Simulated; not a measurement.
# Cl2H3O3Ta: single points with varied inputs, part 2 of 2

Gaussian basis; the settings change from run to run. The steps go on from the part before.

## (6) PBE/ANO-RCC-VTZP

This run has charge +1, multiplicity 2.

Contents of in.yaml:

```yaml
crystal:
  periodic: [false, false, false]
  atoms:
    - {symbol: O, position_ang: [1.664469, -0.384214, 0.563107]}
    - {symbol: Ta, position_ang: [-0.084426, 0.193047, 0.116566]}
    - {symbol: O, position_ang: [-0.850122, -1.036034, 1.275073]}
    - {symbol: O, position_ang: [-1.018954, -0.533599, -1.363702]}
    - {symbol: Cl, position_ang: [0.982525, 1.636959, -1.483813]}
    - {symbol: Cl, position_ang: [-0.961127, 2.036724, 1.197185]}
    - {symbol: H, position_ang: [2.424037, -0.044230, 0.082419]}
    - {symbol: H, position_ang: [-1.238379, -1.690810, 1.849763]}
    - {symbol: H, position_ang: [-0.829521, -0.224042, -2.253596]}
basis:
  gaussian: {orbitals: ANO-RCC-VTZP}
total_charge: 1
magnetization: {spin_polarized: true, initial_magnetization: 1}
hamiltonian: {xc: {name: PBE}}
output: {forces: true}
```

The run is started by

```bash
$ dft run in.yaml --threads 4 --pin off --events-out ev --progress --plain --max-ram 11315MiB
```

Log:

```text
Functional definition: PBE
  name "PBE"
  cite "Perdew, Burke & Ernzerhof, Phys. Rev. Lett. 77, 3865 (1996) doi:10.1103/PhysRevLett.77.3865"
  parent pbe
  parameter kappa = 0.804
  parameter beta = 0.06672455060314922
  exchange = pbe_x(kappa = kappa, mu = beta*pi^2/3)
  correlation = pbe_c(beta = beta)
2437 factors; their error is unknown
mean field evaluation 1: about -455957.6292 eV, gradient 1.1e2 eV
mean field evaluation 2: about -455479.3120 eV, gradient 3.4e2 eV
mean field evaluation 4: about -455984.8929 eV, gradient 4.6e1 eV
mean field evaluation 8: about -455992.0830 eV, gradient 8.5e0 eV
mean field evaluation 16: about -455992.5916 eV, gradient 6.1e-1 eV
mean field evaluation 32: about -455992.5523 eV, gradient 3.0e-6 eV
mean field evaluation 64: about -455991.6614 eV, gradient 9.0e0 eV
mean field -455992.55225929 eV, -16757.4172126757 hartree, gradient 3.0e-6 eV, S^2 0.753542; 10 other end points of the search recorded, 0 dependent functions left out
the calculation of the forces begins
reference -455992.55234815 eV, -16757.4172159414 hartree; 67, 66 occupied and 237, 238 virtual orbitals, 2437 factors
Total energy: -455992.55234815 eV, -16757.4172159414 hartree
Relativity: scalar
Atom 0 at     1.664469    -0.384214     0.563107 Å, force    -0.684714     0.105000    -0.107495 eV/Å
Atom 1 at    -0.084426     0.193047     0.116566 Å, force    -0.573072    -2.017341     1.267656 eV/Å
Atom 2 at    -0.850122    -1.036034     1.275073 Å, force     0.418143     1.091829    -0.746479 eV/Å
Atom 3 at    -1.018954    -0.533599    -1.363702 Å, force     0.436468     0.272173     0.506635 eV/Å
Atom 4 at     0.982525     1.636959    -1.483813 Å, force    -0.007772     0.655848    -0.217418 eV/Å
Atom 5 at    -0.961127     2.036724     1.197185 Å, force     0.147212     0.458242    -0.157139 eV/Å
Atom 6 at     2.424037    -0.044230     0.082419 Å, force     0.766865     0.089646    -0.163312 eV/Å
Atom 7 at    -1.238379    -1.690810     1.849763 Å, force    -0.337714    -0.594586     0.505196 eV/Å
Atom 8 at    -0.829521    -0.224042    -2.253596 Å, force    -0.165416    -0.060811    -0.887642 eV/Å
Dipole moment:     0.036847    -0.054141    -0.091511 e Å
```

Run time: 1.9 min. Hardware: 4 threads of AMD EPYC 7R32, shared host; peak memory 2.6 GiB.

Largest force 2.451 eV/Å, ⟨S²⟩ 0.754.

## (7) LC-wPBE/ANO-RCC-VTZP

This run has high accuracy.

in.yaml, as its differences from that of step 6:

```diff
@@ -14,5 +14,4 @@
   gaussian: {orbitals: ANO-RCC-VTZP}
-total_charge: 1
-magnetization: {spin_polarized: true, initial_magnetization: 1}
-hamiltonian: {xc: {name: PBE}}
+hamiltonian: {xc: {name: LC-wPBE}}
+accuracy: high
 output: {forces: true}
```

The command is unchanged.

Log:

```text
Functional definition: LC-wPBE
  name "LC-wPBE"
  cite "Vydrov & Scuseria, J. Chem. Phys. 125, 234109 (2006) doi:10.1063/1.2409292"
  cite "Heyd & Scuseria, J. Chem. Phys. 120, 7274 (2004) doi:10.1063/1.1668634"
  cite "Ernzerhof & Perdew, J. Chem. Phys. 109, 3313 (1998) doi:10.1063/1.476928"
  cite "Perdew, Burke & Ernzerhof, Phys. Rev. Lett. 77, 3865 (1996) doi:10.1103/PhysRevLett.77.3865"
  parent pbe
  parameter omega = 0.4/bohr
  exchange = pbe_x_sr(omega) + exact_x_lr(omega)
  correlation = pbe_c
5761 factors; integrals over basis functions are off by at most 5.8e-9 eV
1038 factors; integrals over basis functions are off by at most 1.8e-9 eV
mean field evaluation 1: about -455986.3987 eV, gradient 1.1e2 eV
mean field evaluation 2: about -455949.0840 eV, gradient 2.2e2 eV
mean field evaluation 4: about -456001.9002 eV, gradient 1.1e1 eV
mean field evaluation 8: about -456001.9833 eV, gradient 5.0e-1 eV
mean field evaluation 16: about -456001.9840 eV, gradient 4.5e-4 eV
mean field -456001.98399299 eV, -16757.7638224962 hartree, gradient 2.0e-8 eV, S^2 0.000000; 0 other end points of the search recorded, 0 dependent functions left out
the calculation of the forces begins
reference -456001.98399299 eV, -16757.7638224963 hartree; 67, 67 occupied and 237, 237 virtual orbitals, 5761 factors
Total energy: -456001.98399299 eV, -16757.7638224963 hartree
Relativity: scalar
Atom 0 at     1.664469    -0.384214     0.563107 Å, force    -0.488881     0.217484    -0.221979 eV/Å
Atom 1 at    -0.084426     0.193047     0.116566 Å, force    -0.092851    -0.402728     0.159508 eV/Å
Atom 2 at    -0.850122    -1.036034     1.275073 Å, force     0.222363     0.368122    -0.337139 eV/Å
Atom 3 at    -1.018954    -0.533599    -1.363702 Å, force     0.348760     0.264517     0.378569 eV/Å
Atom 4 at     0.982525     1.636959    -1.483813 Å, force    -0.098861    -0.137754     0.148918 eV/Å
Atom 5 at    -0.961127     2.036724     1.197185 Å, force     0.151035    -0.316581    -0.186509 eV/Å
Atom 6 at     2.424037    -0.044230     0.082419 Å, force    -0.051807    -0.032970     0.051647 eV/Å
Atom 7 at    -1.238379    -1.690810     1.849763 Å, force     0.040353     0.071877    -0.060292 eV/Å
Atom 8 at    -0.829521    -0.224042    -2.253596 Å, force    -0.030111    -0.031966     0.067277 eV/Å
Dipole moment:    -0.052681    -0.546356     0.112312 e Å
```

Run time: 7.6 min. Hardware: 4 threads of AMD EPYC 7R32, shared host; peak memory 4.6 GiB.

Largest force 0.579 eV/Å, dipole 2.69 D.

## (8) revPBE/def2-SVPD

Set apart from the defaults: a grid of angular degree 47, D3(BJ) with three-body dispersion, high accuracy.

in.yaml, as its differences from that of step 7:

```diff
@@ -13,4 +13,4 @@
 basis:
-  gaussian: {orbitals: ANO-RCC-VTZP}
-hamiltonian: {xc: {name: LC-wPBE}}
+  gaussian: {orbitals: def2-SVPD, final_grid: {core_spheres: 20, valence_spheres: 16, degree: 47}}
+hamiltonian: {xc: {name: revPBE}, dispersion: d3bjatm}
 accuracy: high
```

Launched as before.

Log:

```text
Functional definition: revPBE
  name "revPBE"
  cite "Zhang & Yang, Phys. Rev. Lett. 80, 890 (1998) doi:10.1103/PhysRevLett.80.890"
  cite "Perdew, Burke & Ernzerhof, Phys. Rev. Lett. 77, 3865 (1996) doi:10.1103/PhysRevLett.77.3865"
  parameter kappa = 1.245
  parameter beta = 0.06672455060314922
  exchange = pbe_x(kappa = kappa, mu = beta*pi^2/3)
  correlation = pbe_c(beta = beta)
3558 factors; integrals over basis functions are off by at most 3.4e-9 eV
mean field evaluation 1: about -32758.3215 eV, gradient 1.1e2 eV
mean field evaluation 2: about -32503.9370 eV, gradient 3.4e2 eV
mean field evaluation 4: about -32775.1881 eV, gradient 3.6e1 eV
mean field evaluation 8: about -32778.1660 eV, gradient 6.4e-1 eV
mean field evaluation 16: about -32778.1610 eV, gradient 1.1e-3 eV
mean field -32778.16097278 eV, -1204.5751979142 hartree, gradient 6.2e-8 eV, S^2 0.000000; 0 other end points of the search recorded, 0 dependent functions left out
the calculation of the forces begins
reference -32778.16097832 eV, -1204.5751981178 hartree; 37, 37 occupied and 145, 145 virtual orbitals, 3558 factors
Total energy: -32778.72307725 eV, -1204.5958548724 hartree
Atom 0 at     1.664469    -0.384214     0.563107 Å, force     0.371507    -0.485236     0.493571 eV/Å
Atom 1 at    -0.084426     0.193047     0.116566 Å, force     0.022481     0.608673    -0.075764 eV/Å
Atom 2 at    -0.850122    -1.036034     1.275073 Å, force    -0.203803    -0.333591     0.316196 eV/Å
Atom 3 at    -1.018954    -0.533599    -1.363702 Å, force    -0.549289    -0.536892    -0.167019 eV/Å
Atom 4 at     0.982525     1.636959    -1.483813 Å, force     0.245946     0.324058    -0.368290 eV/Å
Atom 5 at    -0.961127     2.036724     1.197185 Å, force    -0.238690     0.495050     0.294447 eV/Å
Atom 6 at     2.424037    -0.044230     0.082419 Å, force     0.516987     0.194977    -0.295713 eV/Å
Atom 7 at    -1.238379    -1.690810     1.849763 Å, force    -0.267041    -0.439703     0.396423 eV/Å
Atom 8 at    -0.829521    -0.224042    -2.253596 Å, force     0.101903     0.172664    -0.593853 eV/Å
Dipole moment:    -0.054821    -0.562596     0.116781 e Å
```

Wall time 9 s (4 threads of AMD EPYC 7R32, shared host); peak memory 0.91 GiB.

Largest force 0.786 eV/Å, dipole 2.77 D.

## (9) BHLYP/def2-SVPD

This run has finite nuclei, a point charge of 2.00 e beside it, D3(BJ) dispersion, the search for lower states set to full.

in.yaml, as its differences from that of step 8:

```diff
@@ -13,5 +13,5 @@
 basis:
-  gaussian: {orbitals: def2-SVPD, final_grid: {core_spheres: 20, valence_spheres: 16, degree: 47}}
-hamiltonian: {xc: {name: revPBE}, dispersion: d3bjatm}
-accuracy: high
+  gaussian: {orbitals: def2-SVPD, nuclear_model: gaussian, point_charges: [{charge: 2.00, position_ang: [6.981, 0.069, 0.758]}]}
+hamiltonian: {xc: {name: BHLYP}, dispersion: d3bj}
+scf: {lower_state_search: full}
 output: {forces: true}
```

Same command.

Log:

```text
Functional definition: BHLYP
  name "BHLYP"
  cite "Becke, J. Chem. Phys. 98, 1372 (1993) doi:10.1063/1.464304"
  cite "Becke, Phys. Rev. A 38, 3098 (1988) doi:10.1103/PhysRevA.38.3098"
  cite "Lee, Yang & Parr, Phys. Rev. B 37, 785 (1988) doi:10.1103/PhysRevB.37.785"
  parameter a = 0.5
  exchange = (1 - a)*b88_x + a*exact_x
  correlation = lyp_c
1710 factors; integrals over basis functions are off by at most 1.0e-3 eV
mean field evaluation 1: about -32763.1520 eV, gradient 8.5e1 eV
mean field evaluation 2: about -32763.3028 eV, gradient 8.5e1 eV
mean field evaluation 4: about -32775.6463 eV, gradient 1.8e1 eV
mean field evaluation 8: about -32776.3580 eV, gradient 3.4e-1 eV
mean field evaluation 16: about -32776.3787 eV, gradient 8.0e-4 eV
mean field evaluation 32: about -32776.3771 eV, gradient 8.9e-1 eV
mean field evaluation 64: about -32776.3787 eV, gradient 7.5e-5 eV
mean field -32776.37873090 eV, -1204.5097017330 hartree, gradient 5.3e-5 eV, S^2 0.000000; 2 other end points of the search recorded, 0 dependent functions left out
the calculation of the forces begins
reference -32776.37893542 eV, -1204.5097092492 hartree; 37, 37 occupied and 145, 145 virtual orbitals, 1710 factors
Total energy: -32776.81881953 eV, -1204.5258746920 hartree
Atom 0 at     1.664469    -0.384214     0.563107 Å, force     1.800779    -0.136983     0.047092 eV/Å
Atom 1 at    -0.084426     0.193047     0.116566 Å, force    -2.003119    -0.249514     0.064245 eV/Å
Atom 2 at    -0.850122    -1.036034     1.275073 Å, force     0.190008    -0.071616     0.079705 eV/Å
Atom 3 at    -1.018954    -0.533599    -1.363702 Å, force     0.471247     0.333267    -0.046866 eV/Å
Atom 4 at     0.982525     1.636959    -1.483813 Å, force     0.493923     0.217927    -0.246514 eV/Å
Atom 5 at    -0.961127     2.036724     1.197185 Å, force     0.071729     0.008376    -0.016963 eV/Å
Atom 6 at     2.424037    -0.044230     0.082419 Å, force    -0.746456    -0.119501     0.102807 eV/Å
Atom 7 at    -1.238379    -1.690810     1.849763 Å, force     0.000531     0.160324    -0.143993 eV/Å
Atom 8 at    -0.829521    -0.224042    -2.253596 Å, force    -0.253321    -0.163356     0.147320 eV/Å
Dipole moment:    -0.523183    -0.485514     0.089971 e Å
```

Run time: 8 s. Hardware: 4 threads of AMD EPYC 7R32, shared host; peak memory 0.61 GiB.

Largest force 2.020 eV/Å, dipole 3.46 D.

## (10) The runs in one table

```csv
level,charge,multiplicity,geometry,functions,energy (eV),time
SVWN5/def2-TZVPP,0,3,shaken,275,-32667.245,26 s
RPA/def2-SVP,1,2,relaxed,125,-32716.974,29 s
SPW92/def2-TZVPP,0,1,relaxed,275,-32671.702,1.7 s
CCSD/def2-SVPD,0,1,relaxed,182,-32729.164,95 s
PBE/ANO-RCC-VTZP,1,2,relaxed,304,-455992.552,1.9 min
LC-wPBE/ANO-RCC-VTZP,0,1,relaxed,304,-456001.984,7.6 min
revPBE/def2-SVPD,0,1,relaxed,182,-32778.723,9 s
BHLYP/def2-SVPD,0,1,"relaxed, point charge",182,-32776.819,8 s
```

## (11) Results

The summary covers parts 1 to 2.

| quantity | value |
| --- | --- |
| runs | 8 |
| quickest | SPW92/def2-TZVPP, 1.7 s |
| slowest | LC-wPBE/ANO-RCC-VTZP, 7.6 min |
| spread of total energies, same state and geometry | 423330.3 eV |
| dipole, same state and geometry | 2.69 to 2.77 D |

In words: LC-wPBE/ANO-RCC-VTZP took 268 times as long as SPW92/def2-TZVPP. The jobs differ in tasks and options as well as level. Total energies at one charge and spin differ by 423330 eV between levels, so only differences within one level mean anything. Some of these runs are scalar-relativistic and others not, which shifts the totals of all-electron atoms past neon by several eV an atom and more; core potentials, where a basis has them, take the core out of the total altogether. At the PBE0-D4/def2-TZVP geometry and in the same state, the sound runs without point charges leave forces up to 0.79 eV/Å (revPBE/def2-SVPD).
